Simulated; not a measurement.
# TiSn2O6: a closer look at a trial structure, part 3 of 3

Aim: for this structure of TiSn2O6, see whether it has a gap, which orbitals make up the states near it and how charge is shared, tighten the relaxation and test it by its phonons.

DFT PBE, scalar-relativistic, plane waves, PAW. The steps go on from the part before.

## Step 5: Phonons on a q mesh

input.yaml reads:

```yaml
crystal:
  lattice:
    - [7.4688156632, -1.5679774081, 0.0002603587]
    - [7.4688156632, 1.5679774081, 0.0002603587]
    - [-0.2324994983, 0.0, 4.8219720948]
  atoms:
    - { symbol: Ti, position: [0.0, 0.0, 0.5] }
    - { symbol: Sn, position: [0.3444613155, 0.3444613155, 0.9749940052] }
    - { symbol: Sn, position: [0.6555386845, 0.6555386845, 0.0250059948] }
    - { symbol: O, position: [0.4411333727, 0.4411333727, 0.6742225948] }
    - { symbol: O, position: [0.7739341112, 0.7739341112, 0.7850656182] }
    - { symbol: O, position: [0.0927026228, 0.0927026228, 0.8062852751] }
    - { symbol: O, position: [0.9072973772, 0.9072973772, 0.1937147249] }
    - { symbol: O, position: [0.2260658888, 0.2260658888, 0.2149343818] }
    - { symbol: O, position: [0.5588666273, 0.5588666273, 0.3257774052] }
basis:
  ecutwfc: 420
kpoints:
  mp_grid: { grid: [10, 10, 6] }
hamiltonian:
  xc: pbe
scf:
  occupations: { method: fixed }
output:
  eigenvalues: true
phonons:
  method: dfpt
  dielectric: true
  rigid_motions: translations
  eigenvectors: true
  qmesh: [2, 2, 2]
  temperatures: { t_max: 1000, t_step: 100 }
  qpath:
    path:
      - [[0.0, 0.0, 0.0], [-0.26104392, 0.26104392, 0.0]]
      - [[-0.73895608, -0.26104392, 0.0], [-0.5, -0.5, 0.0], [0.0, 0.0, 0.0], [-0.5, -0.5, 0.5], [-0.74060066, -0.25939934, 0.5]]
      - [[-0.25939934, 0.25939934, 0.5], [0.0, 0.0, 0.5], [0.0, 0.0, 0.0]]
      - [[-0.5, 0.0, 0.5], [0.0, 0.0, 0.0], [-0.5, 0.0, 0.0]]
    npoints: 8
```

Command:

```sh
$ dft run input.yaml --threads 4 --pin off --max-ram 8192MiB --backend cpu --events-out ev --progress --plain --runs-dir out
```

Output:

```text
Warning: phonons: the dynamical matrix that this run interpolates holds no multipole term above the dipole-dipole one, and a site of this crystal is no centre of inversion, so its interpolated transverse optical and acoustic branches and sound speeds can stay off near Gamma, and the density of states and the thermodynamics with them. What a run solves at a wave vector of phonons.qpoints, Gamma apart, where the deck admits one, is free of this, and under fd what a larger phonons.supercell samples
Warning: RAYON_NUM_THREADS=4 ignored (pool sized by the plan → 4); use --threads N
Engine: dft, x86_64-unknown-linux-gnu
Pseudopotentials: kind: paw
Pseudopotential: Ti, paw, valence charge 12, recommended cutoff 420 eV (normal), Ti.paw
Pseudopotential: Sn, paw, valence charge 14, recommended cutoff 420 eV (normal), Sn.paw
Pseudopotential: O, paw, valence charge 6, recommended cutoff 420 eV (normal), O.paw
Functional definition: PBE
  parameter kappa = 0.804
  parameter beta = 0.06672455060314922
  exchange = pbe_x(kappa = kappa, mu = beta*pi^2/3)
  correlation = pbe_c(beta = beta)
Crystal: 9 atoms, lattice volume = 112.940 Å³
Basis set: ecut = 420 eV, 2205 PW (Γ), exchange–correlation on 108×108×72 points (8 copies of the dense FFT grid, shifted against one another)
Bands: 47, of which v1, the nominal top of the filled ones, is band 38 counted from 1 (37 counted from 0)
Symmetry: 4 space group operations
k-points: 304 of 600 (irreducible under 1 space group operation, time reversal used)
Non-local potential: Ti, projectors of the file, l = 0: 3, l = 1: 2, l = 2: 3, l = 3: 1
Non-local potential: Sn, projectors of the file, l = 0: 2, l = 1: 2, l = 2: 2, l = 3: 2
Non-local potential: O, projectors of the file, l = 0: 2, l = 1: 2, l = 2: 1
PAW form: soft (Blöchl's): semilocal exchange-correlation on the pseudo side does not see the compensation charge
PAW one-centre angular grid: Ti, 590 points (default); XC on 64 Gauss nodes
PAW one-centre angular grid: Sn, 590 points (default); XC on 64 Gauss nodes
PAW one-centre angular grid: O, 110 points (default); XC on 64 Gauss nodes
Initial density: superposition of atomic densities (neutral atoms: chi_scale 0, normalization atom), corrected by the library's trained network
Initial wavefunctions: pseudopotential atomic-orbital guess
Functional: x = pbe(κ = 0.804, μ = 0.2195149727645171), c = pbe(β = 0.06672455060314922)
SCF iter   1: F=—  HF=-17956.048734 eV  |F-HF|=—  |Δ(HF+E_count)|=         —  Δρ=2.85e-3  dr2=3.97e-3  ethr=1.77e-3  ⟨swp⟩=4.7  Hψ=51820  notcnv=0  defer=2049
preconditioner: auto → Resta (q_TF=auto, 2.554 Å⁻¹)  ε∞=4.5  [insulator: Δε(μ)=1.903 eV  Ē_g=15.373 eV  n_scr=32 (ndim 8)  ℏωp=28.8 eV  f_vac=0.085  ε∞_Penn≈4.5]
SCF iter   2: F=—  HF=-17956.050402 eV  |F-HF|=—  |Δ(HF+E_count)|=   1.67e-3  Δρ=1.51e-3  dr2=1.19e-3  ethr=5.23e-6  ⟨swp⟩=2.1  Hψ=23730  notcnv=0  defer=2128
SCF iter   3: F=—  HF=-17956.050700 eV  |F-HF|=—  |Δ(HF+E_count)|=   2.98e-4  Δρ=8.00e-4  dr2=4.26e-4  ethr=1.57e-6  ⟨swp⟩=2.0  Hψ=19366  notcnv=0  defer=2128
SCF iter   4: F=—  HF=-17956.050819 eV  |F-HF|=—  |Δ(HF+E_count)|=   1.19e-4  Δρ=2.05e-4  dr2=4.31e-5  ethr=5.61e-7  ⟨swp⟩=2.0  Hψ=19239  notcnv=0  defer=2122
SCF iter   5: F=—  HF=-17956.050818 eV  |F-HF|=—  |Δ(HF+E_count)|=   1.49e-6  Δρ=8.22e-5  dr2=5.71e-6  ethr=5.67e-8  ⟨swp⟩=2.0  Hψ=18853  notcnv=0  defer=871
SCF iter   6: F=—  HF=-17956.050795 eV  |F-HF|=—  |Δ(HF+E_count)|=   2.30e-5  Δρ=2.94e-5  dr2=9.81e-7  ethr=7.51e-9  ⟨swp⟩=2.3  Hψ=21424  notcnv=0  defer=775
SCF iter   7: F=—  HF=-17956.050795 eV  |F-HF|=—  |Δ(HF+E_count)|=   4.70e-7  Δρ=1.78e-5  dr2=2.87e-7  ethr=1.29e-9  ⟨swp⟩=2.2  Hψ=21087  notcnv=0  defer=775
SCF iter   8: F=—  HF=-17956.050795 eV  |F-HF|=—  |Δ(HF+E_count)|=   1.35e-8  Δρ=4.80e-6  dr2=2.45e-8  ethr=3.78e-10  ⟨swp⟩=2.0  Hψ=20371  notcnv=0  defer=775
SCF iter   9: F=—  HF=-17956.050795 eV  |F-HF|=—  |Δ(HF+E_count)|=   1.87e-8  Δρ=1.53e-6  dr2=3.03e-9  ethr=3.23e-11  ⟨swp⟩=2.0  Hψ=19272  notcnv=0  defer=775
SCF iter  10: F=—  HF=-17956.050795 eV  |F-HF|=—  |Δ(HF+E_count)|=   2.32e-9  Δρ=4.18e-7  dr2=2.27e-10  ethr=3.98e-12  ⟨swp⟩=2.3  Hψ=21639  notcnv=0  defer=775
SCF iter  11: F=-17956.050795 eV  HF=-17956.050795 eV  |F-HF|=7.28e-12  |Δ(HF+E_count)|=  2.40e-10  Δρ=1.48e-7  dr2=2.21e-11  ethr=1.00e-12  ⟨swp⟩=15.2  Hψ=92929  notcnv=0
SCF 1 converged in 11 iterations: F = -17956.050795 eV  dr2 = 2.21e-11
NSCF: frozen V_eff on 3 k-points
DFPT response loops at Γ: preconditioner auto → Resta (q_TF=auto, 2.554 Å⁻¹)  ε∞=5.6 (no band partly filled); β = 1.00, the filter's whole step (`scf.mixing.beta` (0.50) is not read by the response loops at its default; to damp them type it under 1.00, their step now; it binds the ground state too); Broyden in place of MSR1
── the response to a field inside a basis, on 10×10×6 k-points: an SCF that follows is theirs, and a resumed run solves both again ──
Bands: 39, of which v1, the nominal top of the filled ones, is band 38 counted from 1 (37 counted from 0)
k-points: 165 of 600
Initial density: handed on by an earlier stage of this run
Initial wavefunctions: pseudopotential atomic-orbital guess (no wavefunctions were taken with the density)
Eigensolver: Dense (165 Hₖ)
SCF iter   1: F=—  HF=-17955.897153 eV  |F-HF|=—  |Δ(HF+E_count)|=         —  Δρ=5.38e-4  dr2=8.08e-5  ethr=1.00e-1
preconditioner: auto → Resta (q_TF=auto, 2.554 Å⁻¹)  ε∞=6.0  [insulator: Δε(μ)=1.989 eV  Ē_g=12.845 eV  n_scr=32 (ndim 8)  ℏωp=28.8 eV  f_vac=0.085  ε∞_Penn≈6.0]
SCF iter   2: F=—  HF=-17955.897221 eV  |F-HF|=—  |Δ(HF+E_count)|=   6.85e-5  Δρ=2.80e-4  dr2=2.89e-5  ethr=1.06e-7
SCF iter   3: F=—  HF=-17955.897255 eV  |F-HF|=—  |Δ(HF+E_count)|=   3.42e-5  Δρ=1.52e-4  dr2=2.15e-5  ethr=3.80e-8
SCF iter   4: F=—  HF=-17955.897254 eV  |F-HF|=—  |Δ(HF+E_count)|=   1.71e-6  Δρ=2.75e-5  dr2=7.68e-7  ethr=2.83e-8
SCF iter   5: F=—  HF=-17955.897254 eV  |F-HF|=—  |Δ(HF+E_count)|=   3.93e-7  Δρ=1.33e-5  dr2=2.10e-7  ethr=1.01e-9
SCF iter   6: F=-17955.897254 eV  HF=-17955.897254 eV  |F-HF|=1.77e-8  |Δ(HF+E_count)|=   8.58e-8  Δρ=5.45e-6  dr2=3.48e-8  ethr=2.76e-10
SCF 1 converged in 6 iterations: F = -17955.897254 eV  dr2 = 3.48e-8
DFPT response loops at Γ: preconditioner auto → Resta (q_TF=auto, 2.554 Å⁻¹)  ε∞=5.5 (no band partly filled); β = 1.00, the filter's whole step (`scf.mixing.beta` (0.50) is not read by the response loops at its default; to damp them type it under 1.00, their step now; it binds the ground state too); Broyden in place of MSR1
NSCF: frozen V_eff on 172 k-points
NSCF: frozen V_eff on 344 k-points
DFPT response loops at q = (0, 0, -0.5) (fractional): preconditioner auto → Resta (q_TF=auto, 2.554 Å⁻¹)  ε∞=5.6 (no band partly filled); β = 1.00, the filter's whole step (`scf.mixing.beta` (0.50) is not read by the response loops at its default; to damp them type it under 1.00, their step now; it binds the ground state too); Broyden in place of MSR1
NSCF: frozen V_eff on 608 k-points
DFPT response loops at q = (0, -0.5, 0) (fractional): mixed as the last ones told, above
```

Run time: 48 min. Hardware: 4 threads of Intel Xeon Platinum 8375C at 2.90GHz (Ice Lake), shared host.

It was stopped at the time limit.

## Step 6: Zone-centre modes

Changes to input.yaml since step 5:

```diff
@@ -30,10 +30 @@
   eigenvectors: true
-  qmesh: [2, 2, 2]
-  temperatures: { t_max: 1000, t_step: 100 }
-  qpath:
-    path:
-      - [[0.0, 0.0, 0.0], [-0.26104392, 0.26104392, 0.0]]
-      - [[-0.73895608, -0.26104392, 0.0], [-0.5, -0.5, 0.0], [0.0, 0.0, 0.0], [-0.5, -0.5, 0.5], [-0.74060066, -0.25939934, 0.5]]
-      - [[-0.25939934, 0.25939934, 0.5], [0.0, 0.0, 0.5], [0.0, 0.0, 0.0]]
-      - [[-0.5, 0.0, 0.5], [0.0, 0.0, 0.0], [-0.5, 0.0, 0.0]]
-    npoints: 8
```

Command:

```sh
$ dft run input.yaml --threads 4 --pin off --max-ram 8192MiB --backend cpu --events-out ev --progress --plain --runs-dir out
```

Output:

```text
Warning: RAYON_NUM_THREADS=4 ignored (pool sized by the plan → 4); use --threads N
Engine: dft, x86_64-unknown-linux-gnu
Pseudopotentials: kind: paw
Pseudopotential: Ti, paw, valence charge 12, recommended cutoff 420 eV (normal), Ti.paw
Pseudopotential: Sn, paw, valence charge 14, recommended cutoff 420 eV (normal), Sn.paw
Pseudopotential: O, paw, valence charge 6, recommended cutoff 420 eV (normal), O.paw
Functional definition: PBE
  parameter kappa = 0.804
  parameter beta = 0.06672455060314922
  exchange = pbe_x(kappa = kappa, mu = beta*pi^2/3)
  correlation = pbe_c(beta = beta)
Crystal: 9 atoms, lattice volume = 112.940 Å³
Basis set: ecut = 420 eV, 2205 PW (Γ), exchange–correlation on 108×108×72 points (8 copies of the dense FFT grid, shifted against one another)
Bands: 47, of which v1, the nominal top of the filled ones, is band 38 counted from 1 (37 counted from 0)
Symmetry: 4 space group operations
k-points: 304 of 600 (irreducible under 1 space group operation, time reversal used)
Non-local potential: Ti, projectors of the file, l = 0: 3, l = 1: 2, l = 2: 3, l = 3: 1
Non-local potential: Sn, projectors of the file, l = 0: 2, l = 1: 2, l = 2: 2, l = 3: 2
Non-local potential: O, projectors of the file, l = 0: 2, l = 1: 2, l = 2: 1
PAW form: soft (Blöchl's): semilocal exchange-correlation on the pseudo side does not see the compensation charge
PAW one-centre angular grid: Ti, 590 points (default); XC on 64 Gauss nodes
PAW one-centre angular grid: Sn, 590 points (default); XC on 64 Gauss nodes
PAW one-centre angular grid: O, 110 points (default); XC on 64 Gauss nodes
Initial density: superposition of atomic densities (neutral atoms: chi_scale 0, normalization atom), corrected by the library's trained network
Initial wavefunctions: pseudopotential atomic-orbital guess
Functional: x = pbe(κ = 0.804, μ = 0.2195149727645171), c = pbe(β = 0.06672455060314922)
SCF iter   1: F=—  HF=-17956.048734 eV  |F-HF|=—  |Δ(HF+E_count)|=         —  Δρ=2.85e-3  dr2=3.97e-3  ethr=1.77e-3  ⟨swp⟩=4.7  Hψ=51820  notcnv=0  defer=2049
preconditioner: auto → Resta (q_TF=auto, 2.554 Å⁻¹)  ε∞=4.5  [insulator: Δε(μ)=1.903 eV  Ē_g=15.373 eV  n_scr=32 (ndim 8)  ℏωp=28.8 eV  f_vac=0.085  ε∞_Penn≈4.5]
SCF iter   2: F=—  HF=-17956.050402 eV  |F-HF|=—  |Δ(HF+E_count)|=   1.67e-3  Δρ=1.51e-3  dr2=1.19e-3  ethr=5.23e-6  ⟨swp⟩=2.1  Hψ=23730  notcnv=0  defer=2128
SCF iter   3: F=—  HF=-17956.050700 eV  |F-HF|=—  |Δ(HF+E_count)|=   2.98e-4  Δρ=8.00e-4  dr2=4.26e-4  ethr=1.57e-6  ⟨swp⟩=2.0  Hψ=19366  notcnv=0  defer=2128
SCF iter   4: F=—  HF=-17956.050819 eV  |F-HF|=—  |Δ(HF+E_count)|=   1.19e-4  Δρ=2.05e-4  dr2=4.31e-5  ethr=5.61e-7  ⟨swp⟩=2.0  Hψ=19239  notcnv=0  defer=2122
SCF iter   5: F=—  HF=-17956.050818 eV  |F-HF|=—  |Δ(HF+E_count)|=   1.49e-6  Δρ=8.22e-5  dr2=5.71e-6  ethr=5.67e-8  ⟨swp⟩=2.0  Hψ=18853  notcnv=0  defer=871
SCF iter   6: F=—  HF=-17956.050795 eV  |F-HF|=—  |Δ(HF+E_count)|=   2.30e-5  Δρ=2.94e-5  dr2=9.81e-7  ethr=7.51e-9  ⟨swp⟩=2.3  Hψ=21424  notcnv=0  defer=775
SCF iter   7: F=—  HF=-17956.050795 eV  |F-HF|=—  |Δ(HF+E_count)|=   4.70e-7  Δρ=1.78e-5  dr2=2.87e-7  ethr=1.29e-9  ⟨swp⟩=2.2  Hψ=21087  notcnv=0  defer=775
SCF iter   8: F=—  HF=-17956.050795 eV  |F-HF|=—  |Δ(HF+E_count)|=   1.35e-8  Δρ=4.80e-6  dr2=2.45e-8  ethr=3.78e-10  ⟨swp⟩=2.0  Hψ=20371  notcnv=0  defer=775
SCF iter   9: F=—  HF=-17956.050795 eV  |F-HF|=—  |Δ(HF+E_count)|=   1.87e-8  Δρ=1.53e-6  dr2=3.03e-9  ethr=3.23e-11  ⟨swp⟩=2.0  Hψ=19272  notcnv=0  defer=775
SCF iter  10: F=—  HF=-17956.050795 eV  |F-HF|=—  |Δ(HF+E_count)|=   2.32e-9  Δρ=4.18e-7  dr2=2.27e-10  ethr=3.98e-12  ⟨swp⟩=2.3  Hψ=21639  notcnv=0  defer=775
SCF iter  11: F=-17956.050795 eV  HF=-17956.050795 eV  |F-HF|=7.28e-12  |Δ(HF+E_count)|=  2.40e-10  Δρ=1.48e-7  dr2=2.21e-11  ethr=1.00e-12  ⟨swp⟩=15.2  Hψ=92929  notcnv=0
SCF 1 converged in 11 iterations: F = -17956.050795 eV  dr2 = 2.21e-11
NSCF: frozen V_eff on 3 k-points
DFPT response loops at Γ: preconditioner auto → Resta (q_TF=auto, 2.554 Å⁻¹)  ε∞=5.6 (no band partly filled); β = 1.00, the filter's whole step (`scf.mixing.beta` (0.50) is not read by the response loops at its default; to damp them type it under 1.00, their step now; it binds the ground state too); Broyden in place of MSR1
```

Run time: 16 min. Hardware: 4 threads of Intel Xeon Platinum 8375C at 2.90GHz (Ice Lake), shared host.

Time ran out before the run ended; nothing from it is used below.

## Step 7: Results

What follows sums up all 3 parts.

| quantity | value |
| --- | --- |
| gap | 1.89 eV, indirect on the path |
| Bader charges | Ti +2.30, Sn +2.41, O -1.19 to -1.18 e |

The gap is 1.89 eV, with the valence top at Y2 and the conduction bottom at Γ on the path. Of the projected weight, the top eV of the valence band is O 2p (98 %), and the lowest eV of the conduction band Ti 3d (83 %). Bader charges of up to 2.4 e point to polar bonding.
